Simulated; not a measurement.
# BH₄NSSi: single points with varied inputs

Aim: run BH₄NSSi under a spread of inputs, and see what each costs and gives.

Computed with an electronic-structure code, Gaussian basis. Level: the settings change from run to run.

### Step 1. The geometry

The structure was relaxed beforehand with PBE0-D4 in a triple-zeta def2 set.

SMILES `S[SiH]1BN1`, 8 atoms, charge 0, spin multiplicity 1.

Atoms are counted from 1 here; the program's logs count them from 0.

Bond lengths: S1–Si2 2.130 Å, S1–H5 1.344 Å, Si2–B3 1.919 Å, Si2–N4 1.749 Å, Si2–H6 1.482 Å, B3–N4 1.383 Å, B3–H7 1.188 Å, N4–H8 1.010 Å. Angles: Si2–S1–H5 95.1°, S1–Si2–B3 124.2°, S1–Si2–N4 118.5°, S1–Si2–H6 108.2°, B3–Si2–N4 44.0°, B3–Si2–H6 127.6°, N4–Si2–H6 114.3°, Si2–B3–N4 61.5°, Si2–B3–H7 162.4°, N4–B3–H7 136.1°, Si2–N4–B3 74.5°, Si2–N4–H8 148.9°, B3–N4–H8 136.5°.

### Step 2. wB97M-V/STO-3G

Options: atoms shaken by 0.08 Å, finite nuclei.

Contents of in.yaml:

```yaml
crystal:
  periodic: [false, false, false]
  atoms:
    - {symbol: S, position_ang: [-2.186240, -0.520592, -0.359229]}
    - {symbol: Si, position_ang: [-0.454171, -0.189908, 0.474690]}
    - {symbol: B, position_ang: [1.388423, -0.732580, -0.072380]}
    - {symbol: N, position_ang: [0.909647, 0.529191, -0.634502]}
    - {symbol: H, position_ang: [-2.824982, 0.669651, -0.035220]}
    - {symbol: H, position_ang: [-0.615682, 0.815972, 1.517127]}
    - {symbol: H, position_ang: [2.248591, -1.591053, -0.126438]}
    - {symbol: H, position_ang: [1.431248, 0.853934, -1.277604]}
basis:
  gaussian: {orbitals: STO-3G, nuclear_model: gaussian}
hamiltonian: {xc: {name: wB97M-V}}
```

Command:

```
$ dft run in.yaml --threads 2 --pin off --events-out ev --progress --plain --max-ram 4352MiB
```

Output (excerpt; [...] marks lines left out):

```text
Functional definition: wB97M-V
  name "wB97M-V"
  cite "Mardirossian & Head-Gordon, J. Chem. Phys. 144, 214110 (2016) doi:10.1063/1.4952647"
  cite "Becke, J. Chem. Phys. 107, 8554 (1997) doi:10.1063/1.475007"
  cite "Vydrov & Van Voorhis, J. Chem. Phys. 133, 244103 (2010) doi:10.1063/1.3521275"
  # Of w^i u^j: cxij and so on, Table III.
[...]
  gx(w, u) = 1 - cx + cx01*u + cx10*w
  gss(w, u) = css00 + css04*u^4 + css10*w + css20*w^2 + css43*w^4*u^3
  gos(w, u) = cos00 + cos10*w + (cos20 + cos21*u)*w^2 + (cos60 + cos61*u)*w^6
[...]
      + integral(e_c_pw_mod_opposite_spin*gos(b97_w_opposite, b97_u_opposite)) + vv10(b, c)
379 factors; integrals over basis functions are off by at most 7.8e-5 eV
166 factors; integrals over basis functions are off by at most 1.4e-6 eV
[...]
mean field -20704.56452907 eV, -760.8787123855 hartree, gradient 6.0e-5 eV, S^2 0.000000; 0 other end points of the search recorded, 0 dependent functions left out
reference -20704.56455610 eV, -760.8787133788 hartree; 23, 23 occupied and 9, 9 virtual orbitals, 379 factors
Total energy: -20704.56455610 eV, -760.8787133788 hartree
```

Wall time 4.5 s (2 threads of Arm Neoverse N1, shared host).

### Step 3. B97/def2-mTZVP

Set apart from the defaults: density fitting with cc-pVTZ-jkfit, relativity set to none.

Contents of in.yaml:

```yaml
crystal:
  periodic: [false, false, false]
  atoms:
    - {symbol: S, position_ang: [-2.198701, -0.554737, -0.360355]}
    - {symbol: Si, position_ang: [-0.326604, -0.039088, 0.515371]}
    - {symbol: B, position_ang: [1.350543, -0.825486, 0.014172]}
    - {symbol: N, position_ang: [0.999586, 0.392081, -0.541059]}
    - {symbol: H, position_ang: [-2.816811, 0.581971, 0.001910]}
    - {symbol: H, position_ang: [-0.578772, 0.932158, 1.605840]}
    - {symbol: H, position_ang: [2.264751, -1.577591, -0.080150]}
    - {symbol: H, position_ang: [1.398209, 1.033592, -1.211530]}
basis:
  gaussian: {orbitals: def2-mTZVP, fitting: {mean_field: cc-pVTZ-jkfit}}
hamiltonian: {xc: {name: B97}, pseudopotentials: {relativity: none}}
output: {forces: true}
```

Same command.

Output (excerpt; [...] marks lines left out):

```text
Functional definition: B97
  name "B97"
  cite "Becke, J. Chem. Phys. 107, 8554 (1997) doi:10.1063/1.475007"
[...]
      + integral(e_c_pw_opposite_spin*poly(b97_u_opposite, cos0, cos1, cos2))
520 factors; integrals over basis functions are off by at most 2.7e-1 eV
[...]
mean field -20942.79004295 eV, -769.6333385454 hartree, gradient 3.8e-5 eV, S^2 0.000000; 0 other end points of the search recorded, 0 dependent functions left out
[...]
reference -20942.79007031 eV, -769.6333395511 hartree; 23, 23 occupied and 71, 71 virtual orbitals, 520 factors
Total energy: -20942.79007031 eV, -769.6333395511 hartree
Atom 0 at    -2.198701    -0.554737    -0.360355 Å, force    -0.187596    -0.327203    -0.200558 eV/Å
Atom 1 at    -0.326604    -0.039088     0.515371 Å, force    -0.052978     0.061289     0.351517 eV/Å
Atom 2 at     1.350543    -0.825486     0.014172 Å, force     0.286772    -0.213347    -0.027188 eV/Å
Atom 3 at     0.999586     0.392081    -0.541059 Å, force     0.124810     0.001368    -0.035022 eV/Å
Atom 4 at    -2.816811     0.581971     0.001910 Å, force    -0.210581     0.269532     0.056634 eV/Å
Atom 5 at    -0.578772     0.932158     1.605840 Å, force    -0.001689     0.014848     0.009753 eV/Å
Atom 6 at     2.264751    -1.577591    -0.080150 Å, force    -0.038967     0.026802     0.008413 eV/Å
Atom 7 at     1.398209     1.033592    -1.211530 Å, force     0.080230     0.166712    -0.163548 eV/Å
Dipole moment:     0.125883     0.413213    -0.049403 e Å
```

It took 5.5 s on 2 threads of Arm Neoverse N1, shared host.

Largest force 0.427 eV/Å, dipole 2.09 D.

### Step 4. RPA/def2-TZVPP

Set apart from the defaults: a point charge of 1.00 e beside it, the search for lower states set to off.

in.yaml: that of step 3 with these lines changed.

```diff
@@ -12,4 +12,5 @@
 basis:
-  gaussian: {orbitals: def2-mTZVP, fitting: {mean_field: cc-pVTZ-jkfit}}
-hamiltonian: {xc: {name: B97}, pseudopotentials: {relativity: none}}
-output: {forces: true}
+  gaussian: {orbitals: def2-TZVPP, point_charges: [{charge: 1.00, position_ang: [6.075, 0.635, 0.487]}]}
+hamiltonian: {xc: {name: HF}}
+correlation: {method: rpa}
+scf: {lower_state_search: off}
```

The command is unchanged.

Output (excerpt; [...] marks lines left out):

```text
Functional definition: HF
  name "HF"
  cite "Fock, Z. Phys. 61, 126 (1930) doi:10.1007/BF01340294"
  parent pbe
[...]
1172 factors; integrals over basis functions are off by at most 1.1e-3 eV
[...]
mean field -20898.67230855 eV, -768.0120417102 hartree, gradient 2.4e-6 eV, S^2 0.000000; 0 other end points of the search recorded, 0 dependent functions left out
12 core orbitals not correlated: weight in the atoms' cores, before any rotation towards them, 1.000 or more for the frozen orbitals, at most 0.000 for the correlated occupied ones
reference -20898.67230855 eV, -768.0120417102 hartree; 11, 11 occupied and 179, 179 virtual orbitals, 1172 factors
Total energy: -20918.31138357 eV, -768.7337644055 hartree
Checks for a lower state left out: stability, starts, cluster_reference, orbital_swaps, neighbouring_geometries, increment
```

Run time: 5.5 s. Hardware: 2 threads of Arm Neoverse N1, shared host; peak memory 0.37 GiB.

### Step 5. wB97X-V/ANO-RCC-VTZP

in.yaml: that of step 4 with these lines changed.

```diff
@@ -12,5 +12,3 @@
 basis:
-  gaussian: {orbitals: def2-TZVPP, point_charges: [{charge: 1.00, position_ang: [6.075, 0.635, 0.487]}]}
-hamiltonian: {xc: {name: HF}}
-correlation: {method: rpa}
-scf: {lower_state_search: off}
+  gaussian: {orbitals: ANO-RCC-VTZP}
+hamiltonian: {xc: {name: wB97X-V}}
```

Same command.

Output (excerpt; [...] marks lines left out):

```text
Functional definition: wB97X-V
  name "wB97X-V"
  cite "Mardirossian & Head-Gordon, Phys. Chem. Chem. Phys. 16, 9904 (2014) doi:10.1039/C3CP54374A"
  cite "Becke, J. Chem. Phys. 107, 8554 (1997) doi:10.1063/1.475007"
  cite "Vydrov & Van Voorhis, J. Chem. Phys. 133, 244103 (2010) doi:10.1063/1.3521275"
[...]
      + integral(e_c_pw_opposite_spin*poly(b97_u_opposite, cos0, cos1)) + vv10(b, c)
1425 factors; their error is unknown
353 factors; integrals over basis functions are off by at most 1.3e-5 eV
[...]
mean field -20990.83196307 eV, -771.3988465461 hartree, gradient 1.1e-5 eV, S^2 0.000000; 0 other end points of the search recorded, 0 dependent functions left out
reference -20990.83196011 eV, -771.3988464371 hartree; 23, 23 occupied and 161, 161 virtual orbitals, 1425 factors
Total energy: -20990.83196011 eV, -771.3988464371 hartree
Relativity: scalar
```

Wall time 28 s (2 threads of Arm Neoverse N1, shared host); peak memory 0.53 GiB.

### Step 6. r2SCAN0/ANO-RCC-VTZP

Set apart from the defaults: coordinates scaled by 1.25, finite nuclei, D3(BJ) dispersion, the search for lower states set to full.

Contents of in.yaml:

```yaml
crystal:
  periodic: [false, false, false]
  atoms:
    - {symbol: S, position_ang: [-2.748377, -0.693421, -0.450443]}
    - {symbol: Si, position_ang: [-0.408255, -0.048860, 0.644214]}
    - {symbol: B, position_ang: [1.688179, -1.031857, 0.017715]}
    - {symbol: N, position_ang: [1.249482, 0.490101, -0.676324]}
    - {symbol: H, position_ang: [-3.521014, 0.727464, 0.002387]}
    - {symbol: H, position_ang: [-0.723465, 1.165198, 2.007300]}
    - {symbol: H, position_ang: [2.830938, -1.971989, -0.100187]}
    - {symbol: H, position_ang: [1.747761, 1.291990, -1.514412]}
basis:
  gaussian: {orbitals: ANO-RCC-VTZP, nuclear_model: gaussian}
hamiltonian: {xc: {name: r2SCAN0}, dispersion: d3bj}
scf: {lower_state_search: full}
output: {forces: true}
```

The command is unchanged.

Output (excerpt; [...] marks lines left out):

```text
Warning: the engine holds no damping parameters fitted to this dispersion correction and functional, so the run takes those fitted to r2scan0 beside the three-body term, which d3bj leaves out (hamiltonian.dispersion, under Limitations)
Functional definition: r2SCAN0
  name "r2SCAN0"
  cite "Bursch, Neugebauer, Ehlert & Grimme, J. Chem. Phys. 156, 134105 (2022) doi:10.1063/5.0086040"
  cite "Furness, Kaplan, Ning, Perdew & Sun, J. Phys. Chem. Lett. 11, 8208 (2020) doi:10.1021/acs.jpclett.0c02405"
  cite "Furness, Kaplan, Ning, Perdew & Sun, J. Phys. Chem. Lett. 11, 9248 (2020) doi:10.1021/acs.jpclett.0c03077"
  parent r2scan
[...]
1454 factors; their error is unknown
[...]
mean field -20982.95068441 eV, -771.1092148971 hartree, gradient 4.9e-5 eV, S^2 0.000000; 2 other end points of the search recorded, 0 dependent functions left out
[...]
reference -20982.95070397 eV, -771.1092156159 hartree; 23, 23 occupied and 161, 161 virtual orbitals, 1454 factors
Total energy: -20983.01965850 eV, -771.1117496481 hartree
Relativity: scalar
Atom 0 at    -2.748377    -0.693421    -0.450443 Å, force     0.606240     4.155861     2.202179 eV/Å
Atom 1 at    -0.408255    -0.048860     0.644214 Å, force     1.862055     0.818903    -1.496149 eV/Å
Atom 2 at     1.688179    -1.031857     0.017715 Å, force    -0.641943     4.309038    -2.440302 eV/Å
Atom 3 at     1.249482     0.490101    -0.676324 Å, force     0.634434    -2.776957     1.236508 eV/Å
Atom 4 at    -3.521014     0.727464     0.002387 Å, force     1.975483    -3.441348    -1.040483 eV/Å
Atom 5 at    -0.723465     1.165198     2.007300 Å, force     0.444136    -1.881114    -2.321304 eV/Å
Atom 6 at     2.830938    -1.971989    -0.100187 Å, force    -3.010368     2.290023     0.409569 eV/Å
Atom 7 at     1.747761     1.291990    -1.514412 Å, force    -1.870037    -3.474405     3.449982 eV/Å
Dipole moment:     0.310257     0.165630     0.142115 e Å
```

Wall time 37 s (2 threads of Arm Neoverse N1, shared host); peak memory 0.76 GiB.

Largest force 5.241 eV/Å, dipole 1.82 D.

### Step 7. r2SCAN/def2-TZVPD

Set apart from the defaults: charge -1, multiplicity 2, D3(BJ) dispersion, relativity set to none.

Contents of in.yaml:

```yaml
crystal:
  periodic: [false, false, false]
  atoms:
    - {symbol: S, position_ang: [-2.198701, -0.554737, -0.360355]}
    - {symbol: Si, position_ang: [-0.326604, -0.039088, 0.515371]}
    - {symbol: B, position_ang: [1.350543, -0.825486, 0.014172]}
    - {symbol: N, position_ang: [0.999586, 0.392081, -0.541059]}
    - {symbol: H, position_ang: [-2.816811, 0.581971, 0.001910]}
    - {symbol: H, position_ang: [-0.578772, 0.932158, 1.605840]}
    - {symbol: H, position_ang: [2.264751, -1.577591, -0.080150]}
    - {symbol: H, position_ang: [1.398209, 1.033592, -1.211530]}
basis:
  gaussian: {orbitals: def2-TZVPD}
total_charge: -1
magnetization: {spin_polarized: true, initial_magnetization: 1}
hamiltonian: {xc: {name: r2SCAN}, dispersion: d3bj, pseudopotentials: {relativity: none}}
output: {forces: true}
```

The command is unchanged.

Output (excerpt; [...] marks lines left out):

```text
Warning: the engine holds no damping parameters fitted to this dispersion correction and functional, so the run takes those fitted to r2scan beside the three-body term, which d3bj leaves out (hamiltonian.dispersion, under Limitations)
Functional definition: r2SCAN
  name "r2SCAN"
  cite "Furness, Kaplan, Ning, Perdew & Sun, J. Phys. Chem. Lett. 11, 8208 (2020) doi:10.1021/acs.jpclett.0c02405"
  cite "Furness, Kaplan, Ning, Perdew & Sun, J. Phys. Chem. Lett. 11, 9248 (2020) doi:10.1021/acs.jpclett.0c03077"
  parent r2scan
[...]
1116 factors; their error is unknown
[...]
mean field -20943.39850560 eV, -769.6556991356 hartree, gradient 1.7e-5 eV, S^2 0.753474; 10 other end points of the search recorded, 0 dependent functions left out
[...]
reference -20943.39854559 eV, -769.6557006049 hartree; 24, 23 occupied and 175, 176 virtual orbitals, 1116 factors
Total energy: -20943.44849927 eV, -769.6575363690 hartree
Atom 0 at    -2.198701    -0.554737    -0.360355 Å, force     0.546547    -0.790226    -0.190768 eV/Å
Atom 1 at    -0.326604    -0.039088     0.515371 Å, force     0.348823    -0.577213    -0.123623 eV/Å
Atom 2 at     1.350543    -0.825486     0.014172 Å, force    -0.178596    -1.309397     0.652649 eV/Å
Atom 3 at     0.999586     0.392081    -0.541059 Å, force    -0.088170     1.593601    -0.686082 eV/Å
Atom 4 at    -2.816811     0.581971     0.001910 Å, force    -0.610569     0.920301     0.263829 eV/Å
Atom 5 at    -0.578772     0.932158     1.605840 Å, force    -0.106046     0.190487     0.063741 eV/Å
Atom 6 at     2.264751    -1.577591    -0.080150 Å, force     0.181195    -0.057426     0.059071 eV/Å
Atom 7 at     1.398209     1.033592    -1.211530 Å, force    -0.093183     0.029873    -0.038816 eV/Å
Dipole moment:     0.709068     0.230730     0.002675 e Å
```

Run time: 2 min. Hardware: 2 threads of Arm Neoverse N1, shared host; peak memory 0.68 GiB.

Largest force 1.737 eV/Å, ⟨S²⟩ 0.753.

### Step 8. r2SCAN50/ANO-RCC-VTZP

This run has multiplicity 3, high accuracy.

in.yaml: that of step 7 with these lines changed.

```diff
@@ -12,6 +12,5 @@
 basis:
-  gaussian: {orbitals: def2-TZVPD}
-total_charge: -1
-magnetization: {spin_polarized: true, initial_magnetization: 1}
-hamiltonian: {xc: {name: r2SCAN}, dispersion: d3bj, pseudopotentials: {relativity: none}}
-output: {forces: true}
+  gaussian: {orbitals: ANO-RCC-VTZP}
+magnetization: {spin_polarized: true, initial_magnetization: 2}
+hamiltonian: {xc: {name: r2SCAN50}}
+accuracy: high
```

Same command.

Output (excerpt; [...] marks lines left out):

```text
Functional definition: r2SCAN50
  name "r2SCAN50"
  cite "Bursch, Neugebauer, Ehlert & Grimme, J. Chem. Phys. 156, 134105 (2022) doi:10.1063/5.0086040"
  cite "Furness, Kaplan, Ning, Perdew & Sun, J. Phys. Chem. Lett. 11, 8208 (2020) doi:10.1021/acs.jpclett.0c02405"
  cite "Furness, Kaplan, Ning, Perdew & Sun, J. Phys. Chem. Lett. 11, 9248 (2020) doi:10.1021/acs.jpclett.0c03077"
  parent r2scan
[...]
3407 factors; integrals over basis functions are off by at most 3.6e-9 eV
[...]
mean field -20986.40489057 eV, -771.2361546322 hartree, gradient 7.7e-8 eV, S^2 2.010299; 2 other end points of the search recorded, 0 dependent functions left out
reference -20986.40489542 eV, -771.2361548106 hartree; 24, 22 occupied and 160, 162 virtual orbitals, 3407 factors
Total energy: -20986.40489542 eV, -771.2361548106 hartree
Relativity: scalar
```

Run time: 5.1 min. Hardware: 2 threads of Arm Neoverse N1, shared host; peak memory 1.5 GiB.

⟨S²⟩ 2.010.

### Step 9. SVWN5/cc-pVTZ-DK

This run has multiplicity 3, atoms shaken by 0.03 Å, relativity set to scalar, high accuracy.

Contents of in.yaml:

```yaml
crystal:
  periodic: [false, false, false]
  atoms:
    - {symbol: S, position_ang: [-2.247196, -0.543662, -0.267520]}
    - {symbol: Si, position_ang: [-0.379427, -0.038735, 0.524946]}
    - {symbol: B, position_ang: [1.358706, -0.831152, 0.051936]}
    - {symbol: N, position_ang: [1.009691, 0.416498, -0.572766]}
    - {symbol: H, position_ang: [-2.790550, 0.520706, -0.004885]}
    - {symbol: H, position_ang: [-0.572441, 0.942857, 1.624639]}
    - {symbol: H, position_ang: [2.225639, -1.584651, -0.087131]}
    - {symbol: H, position_ang: [1.348827, 0.981127, -1.182668]}
basis:
  gaussian: {orbitals: cc-pVTZ-DK}
magnetization: {spin_polarized: true, initial_magnetization: 2}
hamiltonian: {xc: {name: SVWN5}, pseudopotentials: {relativity: scalar}}
accuracy: high
output: {forces: true}
```

The command is unchanged.

Output (excerpt; [...] marks lines left out):

```text
Functional definition: SVWN5
  name "SVWN5"
  cite "Dirac, Proc. Camb. Phil. Soc. 26, 376 (1930) doi:10.1017/S0305004100016108"
  cite "Slater, Phys. Rev. 81, 385 (1951) doi:10.1103/PhysRev.81.385"
  cite "Vosko, Wilk & Nusair, Can. J. Phys. 58, 1200 (1980) doi:10.1139/p80-159"
[...]
3148 factors; integrals over basis functions are off by at most 3.5e-9 eV
[...]
mean field -20899.60311536 eV, -768.0462482297 hartree, gradient 4.1e-8 eV, S^2 2.003037; 6 other end points of the search recorded, 0 dependent functions left out
[...]
reference -20899.60311895 eV, -768.0462483616 hartree; 24, 22 occupied and 160, 162 virtual orbitals, 3148 factors
Total energy: -20899.60311895 eV, -768.0462483616 hartree
Relativity: scalar
Atom 0 at    -2.247196    -0.543662    -0.267520 Å, force     2.058171    -4.477183    -1.574180 eV/Å
Atom 1 at    -0.379427    -0.038735     0.524946 Å, force     1.013288     1.164312    -1.172535 eV/Å
Atom 2 at     1.358706    -0.831152     0.051936 Å, force     0.357909     1.466103    -1.116864 eV/Å
Atom 3 at     1.009691     0.416498    -0.572766 Å, force    -3.739279    -6.140356     7.010814 eV/Å
Atom 4 at    -2.790550     0.520706    -0.004885 Å, force    -2.323178     4.307901     1.439119 eV/Å
Atom 5 at    -0.572441     0.942857     1.624639 Å, force    -0.037114    -0.008755     0.210876 eV/Å
Atom 6 at     2.225639    -1.584651    -0.087131 Å, force     0.398010    -1.173206     0.495425 eV/Å
Atom 7 at     1.348827     0.981127    -1.182668 Å, force     2.272193     4.861184    -5.292655 eV/Å
Dipole moment:    -0.362503     0.398277     0.000633 e Å
```

Wall time 32 s (2 threads of Arm Neoverse N1, shared host); peak memory 0.91 GiB.

Largest force 10.042 eV/Å, dipole 2.59 D, ⟨S²⟩ 2.003.

### Step 10. B97/aug-cc-pVDZ

Set apart from the defaults: charge +1, multiplicity 2, atoms shaken by 0.03 Å, relativity set to none.

Contents of in.yaml:

```yaml
crystal:
  periodic: [false, false, false]
  atoms:
    - {symbol: S, position_ang: [-2.196919, -0.538076, -0.337093]}
    - {symbol: Si, position_ang: [-0.369868, -0.044821, 0.542538]}
    - {symbol: B, position_ang: [1.366396, -0.862265, 0.029933]}
    - {symbol: N, position_ang: [1.011539, 0.396443, -0.550883]}
    - {symbol: H, position_ang: [-2.823450, 0.574069, -0.036094]}
    - {symbol: H, position_ang: [-0.538983, 0.914072, 1.642986]}
    - {symbol: H, position_ang: [2.256510, -1.537389, -0.116925]}
    - {symbol: H, position_ang: [1.382328, 0.976547, -1.257223]}
basis:
  gaussian: {orbitals: aug-cc-pVDZ}
total_charge: 1
magnetization: {spin_polarized: true, initial_magnetization: 1}
hamiltonian: {xc: {name: B97}, pseudopotentials: {relativity: none}}
output: {forces: true}
```

The command is unchanged.

Output (excerpt; [...] marks lines left out):

```text
Functional definition: B97
  name "B97"
  cite "Becke, J. Chem. Phys. 107, 8554 (1997) doi:10.1063/1.475007"
[...]
      + integral(e_c_pw_opposite_spin*poly(b97_u_opposite, cos0, cos1, cos2))
1354 factors; integrals over basis functions are off by at most 9.0e-4 eV
[...]
mean field -20933.11428547 eV, -769.2777610167 hartree, gradient 4.8e-5 eV, S^2 0.756344; 2 other end points of the search recorded, 0 dependent functions left out
[...]
reference -20933.11433159 eV, -769.2777627113 hartree; 23, 22 occupied and 113, 114 virtual orbitals, 1354 factors
Total energy: -20933.11433159 eV, -769.2777627113 hartree
Atom 0 at    -2.196919    -0.538076    -0.337093 Å, force     0.091943    -1.741824    -1.356541 eV/Å
Atom 1 at    -0.369868    -0.044821     0.542538 Å, force    -0.429157     2.014435     0.074391 eV/Å
Atom 2 at     1.366396    -0.862265     0.029933 Å, force    -0.110497     3.781378    -2.540061 eV/Å
Atom 3 at     1.011539     0.396443    -0.550883 Å, force    -0.259168    -4.671978     3.529775 eV/Å
Atom 4 at    -2.823450     0.574069    -0.036094 Å, force    -0.752882     1.190263     0.847340 eV/Å
Atom 5 at    -0.538983     0.914072     1.642986 Å, force     0.049091     0.000298     0.356570 eV/Å
Atom 6 at     2.256510    -1.537389    -0.116925 Å, force     1.211289    -1.673345     0.438429 eV/Å
Atom 7 at     1.382328     0.976547    -1.257223 Å, force     0.199380     1.100773    -1.349903 eV/Å
Dipole moment:     0.278814     0.191703     0.040502 e Å
```

It took 29 s on 2 threads of Arm Neoverse N1, shared host; peak memory 0.55 GiB.

Largest force 5.861 eV/Å, ⟨S²⟩ 0.756.

### Step 11. All runs side by side

```tsv
level	charge	multiplicity	geometry	functions	energy (eV)	time
wB97M-V/STO-3G	0	1	shaken	32	-20704.565	4.5 s
B97/def2-mTZVP	0	1	relaxed	94	-20942.790	5.5 s
RPA/def2-TZVPP	0	1	relaxed, point charge	202	-20918.311	5.5 s
wB97X-V/ANO-RCC-VTZP	0	1	relaxed	184	-20990.832	28 s
r2SCAN0/ANO-RCC-VTZP	0	1	scaled	184	-20983.020	37 s
r2SCAN/def2-TZVPD	-1	2	relaxed	199	-20943.448	2 min
r2SCAN50/ANO-RCC-VTZP	0	3	relaxed	184	-20986.405	5.1 min
SVWN5/cc-pVTZ-DK	0	3	shaken	184	-20899.603	32 s
B97/aug-cc-pVDZ	1	2	shaken	136	-20933.114	29 s
```

### Step 12. Summary of results

| quantity | value |
| --- | --- |
| runs | 9 |
| quickest | wB97M-V/STO-3G, 4.5 s |
| slowest | r2SCAN50/ANO-RCC-VTZP, 5.1 min |
| spread of total energies, same state and geometry | 48.0 eV |

**Reading.** r2SCAN50/ANO-RCC-VTZP took 68 times as long as wB97M-V/STO-3G. The jobs differ in tasks and options as well as level. Total energies at one charge and spin differ by 48 eV between levels, so only differences within one level mean anything. Some of these runs are scalar-relativistic and others not, which shifts the totals of all-electron atoms past neon by eV; core potentials, where a basis has them, take the core out of the total altogether. At the PBE0-D4/def2-TZVP geometry and in the same state, runs without warnings or point charges leave forces up to 0.43 eV/Å (B97/def2-mTZVP), against 5.2 eV/Å where the atoms were moved.
